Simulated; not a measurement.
# Re: stress in a strained cell

Aim: deform Re (zz strain of +2 %) and compute stress, forces and field gradients with LAPW, PAW and all-electron datasets made for the crystal.

Computed with an electronic-structure code (DFT PBE, scalar-relativistic, unless a step's input says otherwise).

### Step 1. Starting point

The structure is hexagonal, space group P6_3/mmc (No. 194). The conventional cell has a = 2.603 Å, b = 2.603 Å, c = 4.162 Å, α = 90.00°, β = 90.00°, γ = 120.00°. Re (site symmetry -6m2) is surrounded by 12 Re at 2.57 to 2.60 Å.

Structure file:

```cif
data_structure
_symmetry_space_group_name_H-M 'P6_3/mmc'
_symmetry_Int_Tables_number 194
_cell_length_a 2.6029
_cell_length_b 2.6029
_cell_length_c 4.1620
_cell_angle_alpha 90.000
_cell_angle_beta 90.000
_cell_angle_gamma 120.000
_cell_volume 24.42
loop_
_atom_site_label
_atom_site_type_symbol
_atom_site_symmetry_multiplicity
_atom_site_Wyckoff_symbol
_atom_site_fract_x
_atom_site_fract_y
_atom_site_fract_z
_atom_site_occupancy
Re1 Re 2 c 0.33333 0.66667 0.25000 1
```

The file gives the conventional cell by its symmetry; the runs use the cell typed in the input.

Atoms are numbered in the order of the input: Re1, Re2.

### Step 2. After the deformation

Space group P6_3/mmc before, P6_3/mmc after.

### Step 3. Full-potential LAPW

Contents of input.yaml:

```yaml
crystal:
  lattice:
    - [2.6029010724, 0.0, 0.0]
    - [-1.3014505362, 2.2541784522, 0.0]
    - [0.0, 0.0, 4.24524]
  atoms:
    - { symbol: Re, position: [0.3333333333, 0.6666666667, 0.25] }
    - { symbol: Re, position: [0.6666666667, 0.3333333333, 0.75] }
kpoints:
  mp_grid: { grid: [14, 14, 8] }
  band_path:
    path:
      - [0.0, 0.0, 0.0]
      - [0.5, 0.0, 0.0]
      - [0.3333333333, 0.3333333333, 0.0]
      - [0.0, 0.0, 0.0]
      - [0.0, 0.0, 0.5]
      - [0.5, 0.0, 0.5]
      - [0.3333333333, 0.3333333333, 0.5]
      - [0.0, 0.0, 0.5]
      - [0.5, 0.0, 0.5]
    npoints: 5
scf:
  occupations: { method: fermi_dirac, width: 0.05 }
hamiltonian:
  xc: pbe
  pseudopotentials: { kind: all_electron, lapw: { basis_error: 0.00025 } }
output:
  forces: true
  stress: true
  eigenvalues: true
```

Started as:

```
$ dft run input.yaml --threads 1 --pin off --max-ram 3072MiB --backend cpu --events-out ev --progress --plain --runs-dir out
```

Standard output:

```text
LAPW: plane waves up to 9.904 Å⁻¹, error target 2.5e-4 eV per atom; small_component_spin mean_spin; Re in spheres of 1.300 Å, 45 of its electrons in bands, Dirac shells []
Engine: dft
Pseudopotentials: kind: all_electron
Pseudopotential: Re, LAPW, valence charge 45, Koelling and Harmon's equation, gaussian nucleus
Functional definition: PBE
  parameter kappa = 0.804
  parameter beta = 0.06672455060314922
  exchange = pbe_x(kappa = kappa, mu = beta*pi^2/3)
  correlation = pbe_c(beta = beta)
Crystal: 2 atoms, lattice volume = 24.909 Å³
Basis set: ecut = 373.6812662102297 eV, 391 PW (Γ), exchange–correlation at level 2
Bands: 54, of which v1, the nominal top of the filled ones, is band 45 counted from 1 (44 counted from 0)
Symmetry: 24 space group operations
Space group: P63/mmc (ITA 194), of the structure as read, at distance tolerance 2.9e-5 Å
k-points: 120 of 1568
Non-local potential: Re, projectors of the file, none
Initial density: superposition of atomic densities (chi_scale 0.1, normalization cell)
Initial wavefunctions: plane waves of lowest kinetic energy (no species holds an atomic orbital)
Functional: x = pbe(κ = 0.804, μ = 0.2195149727645171), c = pbe(β = 0.06672455060314922)
iter 1 solved again at ethr=9.96e-5 eV; its pass at ethr=1.00e-1 eV (dr2=8.97e-2 eV) is discarded
SCF iter   1: F=—  HF=-908304.882252 eV  |F-HF|=—  |Δ(HF+E_count)|=         —  Δρ=3.01e-2  dr2=9.01e-2  ethr=9.96e-5  ⟨swp⟩=3.0  Hψ=40263  notcnv=0
preconditioner: auto → Kerker (q_TF=auto, 3.380 Å⁻¹)  [metal: Δε(μ)=0.024 eV  Ē_g=38.043 eV  σ=0.050 eV  W_gap=0.12  n_scr=22 (ndim 8)  ℏωp=54.7 eV  f_vac=0.000  D(μ)=1.26/eV (n_scr^D=10)]
SCF iter   2: F=—  HF=-908304.634031 eV  |F-HF|=—  |Δ(HF+E_count)|=   2.48e-1  Δρ=1.45e-2  dr2=2.66e-2  ethr=9.96e-5  ⟨swp⟩=2.0  Hψ=20043  notcnv=0
SCF iter   3: F=—  HF=-908304.617592 eV  |F-HF|=—  |Δ(HF+E_count)|=   1.64e-2  Δρ=9.33e-3  dr2=1.27e-2  ethr=2.96e-5  ⟨swp⟩=2.0  Hψ=19010  notcnv=0
SCF iter   4: F=—  HF=-908304.615229 eV  |F-HF|=—  |Δ(HF+E_count)|=   2.36e-3  Δρ=4.93e-3  dr2=4.31e-3  ethr=1.42e-5  ⟨swp⟩=2.0  Hψ=19011  notcnv=0
iter 5 solved again at ethr=2.95e-7 eV; its pass at ethr=4.79e-6 eV (dr2=2.66e-4 eV) is discarded
SCF iter   5: F=—  HF=-908304.615274 eV  |F-HF|=—  |Δ(HF+E_count)|=   4.52e-5  Δρ=1.12e-3  dr2=2.65e-4  ethr=2.95e-7  ⟨swp⟩=2.0  Hψ=32265  notcnv=0
SCF iter   6: F=—  HF=-908304.615287 eV  |F-HF|=—  |Δ(HF+E_count)|=   1.28e-5  Δρ=2.61e-4  dr2=1.16e-5  ethr=2.95e-7  ⟨swp⟩=2.0  Hψ=19012  notcnv=0
SCF iter   7: F=—  HF=-908304.615286 eV  |F-HF|=—  |Δ(HF+E_count)|=   1.17e-7  Δρ=6.55e-5  dr2=1.02e-6  ethr=1.29e-8  ⟨swp⟩=2.0  Hψ=19011  notcnv=0
SCF iter   8: F=-908304.615286 eV  HF=-908304.615286 eV  |F-HF|=1.51e-8  |Δ(HF+E_count)|=   1.77e-7  Δρ=1.69e-5  dr2=5.70e-8  ethr=1.13e-9  ⟨swp⟩=2.0  Hψ=19011  notcnv=0
SCF 1 converged in 8 iterations: F = -908304.615286 eV  dr2 = 5.70e-8
NSCF: frozen V_eff on 41 k-points
SCF converged after 8 iterations
Free energy (F): -908304.615286 eV
Harris-Foulkes:  -908304.615286 eV  (|F-HF|=1.51e-8)
Internal energy: -908304.605188 eV  (E = F + TS)
E sigma→0 (E₀):  -908304.610237 eV
Entropy (-TS):   -0.010098 eV (-5.049 meV/atom)
Fermi energy:    37.058907 eV
--- Per-component energies (eV) ---
  E_band       = -8832.024080
  E_kinetic    = 1020723.825059
  E_xc         = -18098.657335
  E_electrostatic = -1910929.772913  (all electrons and nuclei)
  E_smearing   = -0.010098  (= −TS)
  E_closure    = 0.000000  (closes the sum)
  E_atoms      = -908282.845560  (free atoms, spherical and without spin; not in F)
  Σ components = -908304.615286   (vs F -908304.615286, Δ=0.00e0)
  Basis errors (estimates in eV, not in F): energy 5.7e-5 per atom: plane waves 4.6e-5 (2.3e-5 summed), levels above the bands 3.6e-135, relativity 1.8e-8, radial functions 1.1e-5, core shells 6.6e-8; eigenvalues (radial functions only) 2.6e-7; not estimated: angular momenta, meshes, grids; target (lapw.basis_error) 2.5e-4; muffin-tin radii Re 1.300 Å
--- Forces (eV/Å), atoms counted from 1 ---
  atom   1  Re    -0.00000000     0.00000000     0.00000000
  atom   2  Re     0.00000000    -0.00000000    -0.00000000
  max |Σ_I F_I| component: 9.25e-18 eV/Å
--- Stress (GPa, compression-positive) ---
      101.309311       0.000000      -0.000000
        0.000000     101.309311       0.000000
       -0.000000       0.000000      94.043741
  P = ⅓ Tr σ = 98.8875 GPa (988.875 kbar)
--- Band table (eV; the first three rows and the last of 120) ---
  k-point 0: bands = ["-403.7127", "-403.7127", "-403.7120", "-403.7120", "-403.7120", "-403.7120", "-212.0980", "-212.0980", "-212.0979", "-212.0979", "-212.0961", "-212.0961", "-212.0960", "-212.0960", "-212.0960", "-212.0960", "-42.6939", "-42.4467", "-5.7471", "-3.9096", "-3.9096", "-3.6341", "-3.6281", "-3.6281", "0.4577", "0.4590", "0.4621", "0.4774", "0.4774", "0.4836", "0.4836", "0.4850", "0.4850", "0.4942", "0.5116", "0.5116", "0.5224", "0.5248", "26.1471", "29.1581", "34.8523", "34.9957", "34.9957", "36.0459", "36.0459", "37.3427", "37.3427", "38.1217", "41.2313", "41.2313", "49.1307", "50.5507", "52.5713", "55.1174"]
  k-point 1: bands = ["-403.7127", "-403.7127", "-403.7120", "-403.7120", "-403.7120", "-403.7120", "-212.0980", "-212.0980", "-212.0979", "-212.0979", "-212.0961", "-212.0961", "-212.0960", "-212.0960", "-212.0960", "-212.0960", "-42.6846", "-42.4562", "-5.6739", "-3.8990", "-3.8990", "-3.7232", "-3.6390", "-3.6390", "0.4549", "0.4615", "0.4633", "0.4738", "0.4738", "0.4816", "0.4816", "0.4899", "0.4899", "0.4933", "0.5125", "0.5125", "0.5225", "0.5247", "26.3754", "29.2010", "34.7218", "34.8989", "34.8989", "35.9039", "35.9039", "37.5257", "37.6541", "37.6541", "41.2712", "41.2712", "49.9135", "50.0740", "53.6227", "54.3253"]
  k-point 2: bands = ["-403.7127", "-403.7127", "-403.7120", "-403.7120", "-403.7120", "-403.7120", "-212.0980", "-212.0980", "-212.0979", "-212.0979", "-212.0961", "-212.0961", "-212.0960", "-212.0960", "-212.0960", "-212.0960", "-42.6582", "-42.4834", "-5.4627", "-3.9724", "-3.8689", "-3.8689", "-3.6699", "-3.6699", "0.4533", "0.4597", "0.4693", "0.4698", "0.4698", "0.4769", "0.4769", "0.4909", "0.4976", "0.4976", "0.5137", "0.5137", "0.5228", "0.5245", "27.0140", "29.2794", "34.4001", "34.7546", "34.7546", "35.5612", "35.5612", "36.1942", "38.4133", "38.4133", "41.2570", "41.2570", "49.6692", "51.7666", "52.9445", "55.5987"]
  k-point 119: bands = ["-403.7127", "-403.7127", "-403.7120", "-403.7120", "-403.7120", "-403.7120", "-212.0980", "-212.0980", "-212.0980", "-212.0980", "-212.0961", "-212.0961", "-212.0960", "-212.0960", "-212.0960", "-212.0960", "-42.3887", "-42.3887", "-5.3455", "-5.3455", "-4.8540", "-4.8540", "-4.0132", "-4.0132", "0.4679", "0.4679", "0.4777", "0.4777", "0.4831", "0.4831", "0.4878", "0.4878", "0.4932", "0.4932", "0.4946", "0.4946", "0.5044", "0.5044", "31.2855", "31.2855", "32.6408", "32.6408", "34.6122", "34.6122", "37.0802", "37.0802", "41.3579", "41.3579", "48.2914", "48.2914", "49.9940", "49.9940", "52.7565", "52.7565"]
```

Run time: 54 s. Hardware: 1 thread of Intel Xeon Platinum 8488C (Sapphire Rapids), shared host; peak memory 0.78 GiB.

Read from it: pressure 98.89 GPa; no gap.

### Step 4. PAW on the default files

Contents of input.yaml:

```yaml
crystal:
  lattice:
    - [2.6029010724, 0.0, 0.0]
    - [-1.3014505362, 2.2541784522, 0.0]
    - [0.0, 0.0, 4.24524]
  atoms:
    - { symbol: Re, position: [0.3333333333, 0.6666666667, 0.25] }
    - { symbol: Re, position: [0.6666666667, 0.3333333333, 0.75] }
kpoints:
  mp_grid: { grid: [14, 14, 8] }
scf:
  occupations: { method: fermi_dirac, width: 0.05 }
hamiltonian:
  xc: pbe
  pseudopotentials: { kind: paw }
output:
  forces: true
  stress: true
  eigenvalues: true
  efg: { contact_densities: true }
```

Started as:

```
$ dft run input.yaml --threads 1 --pin off --max-ram 3072MiB --backend cpu --events-out ev --progress --plain --runs-dir out
```

Standard output:

```text
Re: output.efg is read without spin–orbit coupling, which moves field gradients at and beside such atoms by some per cent and up to a factor of two; PAW files take it under magnetization.noncollinear and magnetization.spin_orbit
[... 1 set-up line as earlier in the session ...]
Pseudopotentials: kind: paw
Pseudopotential: Re, paw, valence charge 15, recommended cutoff 420 eV (normal)
[... 5 set-up lines as earlier in the session ...]
Crystal: 2 atoms, lattice volume = 24.909 Å³
Basis set: ecut = 420 eV, 525 PW (Γ), exchange–correlation on 36×36×60 points (8 copies of the dense FFT grid, shifted against one another)
Bands: 19, of which v1, the nominal top of the filled ones, is band 15 counted from 1 (14 counted from 0)
[... 2 set-up lines as earlier in the session ...]
k-points: 120 of 1568
Non-local potential: Re, projectors of the file, l = 0: 3, l = 1: 2, l = 2: 2, l = 3: 1
PAW form: soft (Blöchl's): semilocal exchange-correlation on the pseudo side does not see the compensation charge
PAW one-centre angular grid: Re, 590 points (default); XC on 64 Gauss nodes
Initial density: superposition of atomic densities (neutral atoms: chi_scale 0, normalization atom), corrected by the library's trained network
Initial wavefunctions: pseudopotential atomic-orbital guess
[... 1 set-up line as earlier in the session ...]
SCF iter   1: F=—  HF=-21734.839721 eV  |F-HF|=—  |Δ(HF+E_count)|=         —  Δρ=8.73e-3  dr2=5.52e-3  ethr=1.77e-3  ⟨swp⟩=5.8  Hψ=10875  notcnv=0
preconditioner: auto → none  [metal: Δε(μ)=0.022 eV  Ē_g=7.486 eV  σ=0.050 eV  W_gap=0.11  n_scr=8 (ndim 8)  ℏωp=27.8 eV  f_vac=0.000  D(μ)=1.19/eV (n_scr^D=8)  sad-step TF]
SCF iter   2: F=—  HF=-21734.841410 eV  |F-HF|=—  |Δ(HF+E_count)|=   1.69e-3  Δρ=5.16e-3  dr2=2.05e-3  ethr=1.84e-5  ⟨swp⟩=1.3  Hψ=3307  notcnv=0
SCF iter   3: F=—  HF=-21734.842285 eV  |F-HF|=—  |Δ(HF+E_count)|=   8.75e-4  Δρ=3.54e-4  dr2=1.80e-5  ethr=6.84e-6  ⟨swp⟩=2.0  Hψ=3123  notcnv=0
SCF iter   4: F=—  HF=-21734.842248 eV  |F-HF|=—  |Δ(HF+E_count)|=   3.72e-5  Δρ=1.04e-4  dr2=6.76e-7  ethr=6.01e-8  ⟨swp⟩=2.0  Hψ=3847  notcnv=0
iter 5 did not close the SCF: its close was put off for the readings that it lacked (scf_convergence_deferred on its scf_iter line)
SCF iter   5: F=-21734.842249 eV  HF=-21734.842249 eV  |F-HF|=1.38e-10  |Δ(HF+E_count)|=   7.96e-7  Δρ=9.38e-6  dr2=8.44e-9  ethr=2.25e-9  ⟨swp⟩=2.0  Hψ=3272  notcnv=0
SCF iter   6: F=-21734.842249 eV  HF=-21734.842249 eV  |F-HF|=3.64e-11  |Δ(HF+E_count)|=   2.10e-9  Δρ=1.39e-6  dr2=2.02e-10  ethr=2.81e-11  ⟨swp⟩=1.3  Hψ=7387  notcnv=0
SCF 1 converged in 6 iterations: F = -21734.842249 eV  dr2 = 2.02e-10
SCF converged after 6 iterations
Free energy (F): -21734.842249 eV
Harris-Foulkes:  -21734.842249 eV  (|F-HF|=3.64e-11)
Internal energy: -21734.832157 eV  (E = F + TS)
E sigma→0 (E₀):  -21734.837203 eV
Entropy (-TS):   -0.010092 eV (-5.046 meV/atom)
Fermi energy:    29.000659 eV
--- Per-component energies (eV) ---
  E_band       = -0.450394
  E_kinetic    = 1108.572728
  E_local      = -1237.150577  (includes V_loc(G=0)·N_el)
  E_nonlocal   = 96.748041
  E_hartree    = 470.060455
  E_xc         = -816.445237
  E_vxc        = -619.196515  (∫ρ·V_xc dr)
  E_paw        = -17319.695844  (= ΣΔE_a)
  E_vpaw       = -289.544552  (= ΣTr[D̂ρ^β])
  E_aug_tail   = -0.000144  (compensation charges beyond the density's cutoff)
  E_ewald      = -4036.921580
  E_smearing   = -0.010092  (= −TS)
  E_closure    = -0.000000  (closes the sum)
  Σ components = -21734.842249   (vs F -21734.842249, Δ=0.00e0)
--- Forces (eV/Å), atoms counted from 1 ---
  atom   1  Re    -0.00000000     0.00000000     0.00000000
  atom   2  Re     0.00000000    -0.00000000    -0.00000000
  max |Σ_I F_I| component: 1.85e-17 eV/Å
--- Stress (GPa, compression-positive) ---
      101.570728       0.000000      -0.000000
        0.000000     101.570728       0.000000
       -0.000000       0.000000      94.307251
  P = ⅓ Tr σ = 99.1496 GPa (991.496 kbar)
--- PAW observables at the nuclei: V_zz in 10²¹ V/m², potentials from the cell's mean, atoms counted from 1 ---
  atom   1  Re V_zz =    -5.764877   η = 0.0000   by run symmetry: allowed
            electrostatic potential = -15151.205558 V   contact ρ = 9543604.098901 e/Å³
  atom   2  Re V_zz =    -5.764877   η = 0.0000   by run symmetry: allowed
            electrostatic potential = -15151.205558 V   contact ρ = 9543604.098901 e/Å³
--- Band table (eV; the first three rows and the last of 120) ---
  k-point 0: bands = ["-50.7081", "-50.4601", "-13.7807", "-11.9347", "-11.9347", "-11.6624", "-11.6562", "-11.6562", "18.0849", "21.0934", "26.7922", "26.9360", "26.9360", "27.9875", "27.9875", "29.2851", "29.2851", "30.0629", "33.1779"]
  k-point 1: bands = ["-50.6989", "-50.4697", "-13.7071", "-11.9241", "-11.9241", "-11.7516", "-11.6668", "-11.6668", "18.3133", "21.1364", "26.6615", "26.8392", "26.8392", "27.8452", "27.8452", "29.4671", "29.5969", "29.5969", "33.2181"]
  k-point 2: bands = ["-50.6723", "-50.4970", "-13.4955", "-12.0015", "-11.8943", "-11.8943", "-11.6974", "-11.6974", "18.9525", "21.2154", "26.3392", "26.6949", "26.6949", "27.5022", "27.5022", "28.1352", "30.3570", "30.3570", "33.2044"]
  k-point 119: bands = ["-50.4019", "-50.4019", "-13.3773", "-13.3773", "-12.8849", "-12.8849", "-12.0392", "-12.0392", "23.2212", "23.2212", "24.5787", "24.5787", "26.5524", "26.5524", "29.0218", "29.0218", "33.3039", "33.3039", "40.2379"]
```

Run time: 3 s. Hardware: 1 thread of Intel Xeon Platinum 8488C (Sapphire Rapids), shared host; peak memory 0.42 GiB.

In short: pressure 99.15 GPa; no gap; Vzz Re1 -5.76 (η = 0.00) (10²¹ V/m²).

(Continued in part 2 of 2.)
